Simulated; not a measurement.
Molecular dynamics of TaNi$_{3}$

The input (input.yaml):

```yaml
accuracy: low
crystal:
  lattice:
    - [0.0, 5.150447, 4.582262]
    - [4.275926, 0.0, 4.582262]
    - [4.275926, 5.150447, 0.0]
  atoms:
    - { symbol: Ta, position: [0.12485095, 0.11547434, 0.88612066] }
    - { symbol: Ta, position: [0.32882527, 0.32895884, 0.18983184] }
    - { symbol: Ni, position: [0.06555877, 0.59134997, 0.93606507] }
    - { symbol: Ni, position: [0.43335255, 0.89725377, 0.08027257] }
    - { symbol: Ni, position: [0.48810593, 0.30424771, 0.75506886] }
    - { symbol: Ni, position: [0.98354218, 0.19742401, 0.28578456] }
    - { symbol: Ni, position: [0.82627461, 0.0158308, 0.93785388] }
    - { symbol: Ni, position: [0.22799256, 0.98046315, 0.56126976] }
    - { symbol: Ta, position: [0.6930602, 0.66782431, 0.30445375] }
    - { symbol: Ta, position: [0.91010859, 0.80360583, 0.63503562] }
    - { symbol: Ni, position: [0.6281072, 0.06184166, 0.38985117] }
    - { symbol: Ni, position: [0.89471691, 0.40081942, 0.59177279] }
    - { symbol: Ni, position: [0.04058708, 0.78721988, 0.23572442] }
    - { symbol: Ni, position: [0.50297434, 0.66873581, 0.80351321] }
    - { symbol: Ni, position: [0.2759161, 0.50886895, 0.49262214] }
    - { symbol: Ni, position: [0.70861285, 0.41787954, 0.07989373] }
basis:
  ecutwfc: 420.0
kpoints:
  mp_grid: { grid: [3, 3, 3] }
hamiltonian:
  xc: pbe
scf:
  occupations: { method: fermi_dirac, width: 0.24 }
  lower_state_search: "off"
md:
  timestep: 3
  n_steps: 180
  ensemble: nvt_langevin
  temperature: 2240.0
  initial_velocities: maxwell_boltzmann
  seed: 900761
  friction: 0.02
  temperature_schedule:
    - { n_steps: 135, end_temperature: 300.0 }
    - { n_steps: 45, end_temperature: 300.0 }
```

Command:

```bash
$ dft run input.yaml --threads 4 --pin off --max-ram 10240MiB --backend cpu --events-out ev --progress --plain --runs-dir out
```

It goes on from the last frame of an earlier run, with new velocities.

Output, in part (step lines):

```
md step     0: t =     0.00 fs  T =  2100.0 K (target 2240.0 K)  F+E_penalty+E_count = -109808.30359378 eV  E_kin = 4.343136 eV  (9 SCF iters)
md step     1: t =     3.00 fs  T =  2359.1 K (target 2232.8 K)  F+E_penalty+E_count = -109808.20455202 eV  E_kin = 4.878912 eV  (9 SCF iters)
md step     2: t =     6.00 fs  T =  2107.1 K (target 2218.4 K)  F+E_penalty+E_count = -109808.04809789 eV  E_kin = 4.357767 eV  (9 SCF iters)
md step     3: t =     9.00 fs  T =  2101.5 K (target 2204.1 K)  F+E_penalty+E_count = -109807.86971735 eV  E_kin = 4.346253 eV  (9 SCF iters)
md step     4: t =    12.00 fs  T =  1953.2 K (target 2189.7 K)  F+E_penalty+E_count = -109807.68656511 eV  E_kin = 4.039460 eV  (9 SCF iters)
md step     5: t =    15.00 fs  T =  1750.7 K (target 2175.3 K)  F+E_penalty+E_count = -109807.46336724 eV  E_kin = 3.620822 eV  (8 SCF iters)
md step     6: t =    18.00 fs  T =  1573.8 K (target 2161.0 K)  F+E_penalty+E_count = -109807.24962428 eV  E_kin = 3.254905 eV  (8 SCF iters)
md step     7: t =    21.00 fs  T =  1408.2 K (target 2146.6 K)  F+E_penalty+E_count = -109807.05903127 eV  E_kin = 2.912443 eV  (8 SCF iters)
[... lines left out ...]
md step   179: t =   537.00 fs  T =   371.7 K (target 300.0 K)  F+E_penalty+E_count = -109812.08275619 eV  E_kin = 0.768696 eV  (6 SCF iters)
md step   180: t =   540.00 fs  T =   388.9 K (target 300.0 K)  F+E_penalty+E_count = -109812.07801066 eV  E_kin = 0.804308 eV  (8 SCF iters)
```

The steps, from the saved trajectory:

```tsv
time (fs)	T (K)	potential energy less start (eV)
0	2100	0.000
18	1574	1.054
36	1800	1.831
54	1734	1.109
72	2490	0.107
90	1794	-0.139
108	2522	-1.010
126	2865	-1.493
144	1546	-1.087
162	1550	-1.208
180	1406	-0.903
198	1845	-1.118
216	1235	-0.932
234	763	-0.932
252	1251	-1.399
270	1637	-1.435
288	979	-1.351
306	907	-1.900
324	962	-2.090
342	887	-2.323
360	940	-2.944
378	845	-2.817
396	603	-2.505
414	532	-2.566
432	505	-2.863
450	450	-3.203
468	391	-3.467
486	366	-3.646
504	217	-3.558
522	262	-3.691
540	389	-3.774
```

All steps were run. The schedule's set-point averaged 463 K over the second half and the system 666 K, so it lags behind the ramp. A run of 0.54 ps of so small a system gives no equilibrium averages. Spin polarisation was left off. Limits of this set-up: coarse k mesh, magnetic elements without spin, low accuracy level.

Mean squared displacements from the first frame to the last, about the centre of mass: Ta 0.15 Å², Ni 0.05 Å².

Last frame:

```xyz
16
Lattice="0.0000 5.1504 4.5823 4.2759 0.0000 4.5823 4.2759 5.1504 0.0000" Properties=species:S:1:pos:R:3
Ta 4.457 5.247 1.640
Ta 2.259 2.637 2.929
Ni 6.563 5.214 2.968
Ni 4.373 2.678 5.948
Ni 4.460 6.359 3.858
Ni 2.299 6.484 5.286
Ni 4.518 9.062 3.825
Ni 6.665 3.850 5.263
Ta 4.498 5.187 6.132
Ta 6.578 7.742 7.463
Ni 2.327 5.216 3.070
Ni 4.385 7.773 5.997
Ni 4.516 1.343 3.749
Ni 6.592 6.547 5.259
Ni 4.479 3.837 3.845
Ni 2.280 3.923 5.266
```

Time of the run: 32 min on 4 threads of AMD EPYC 7B13 (Zen 3) (shared host), peak memory 1.6 GiB.
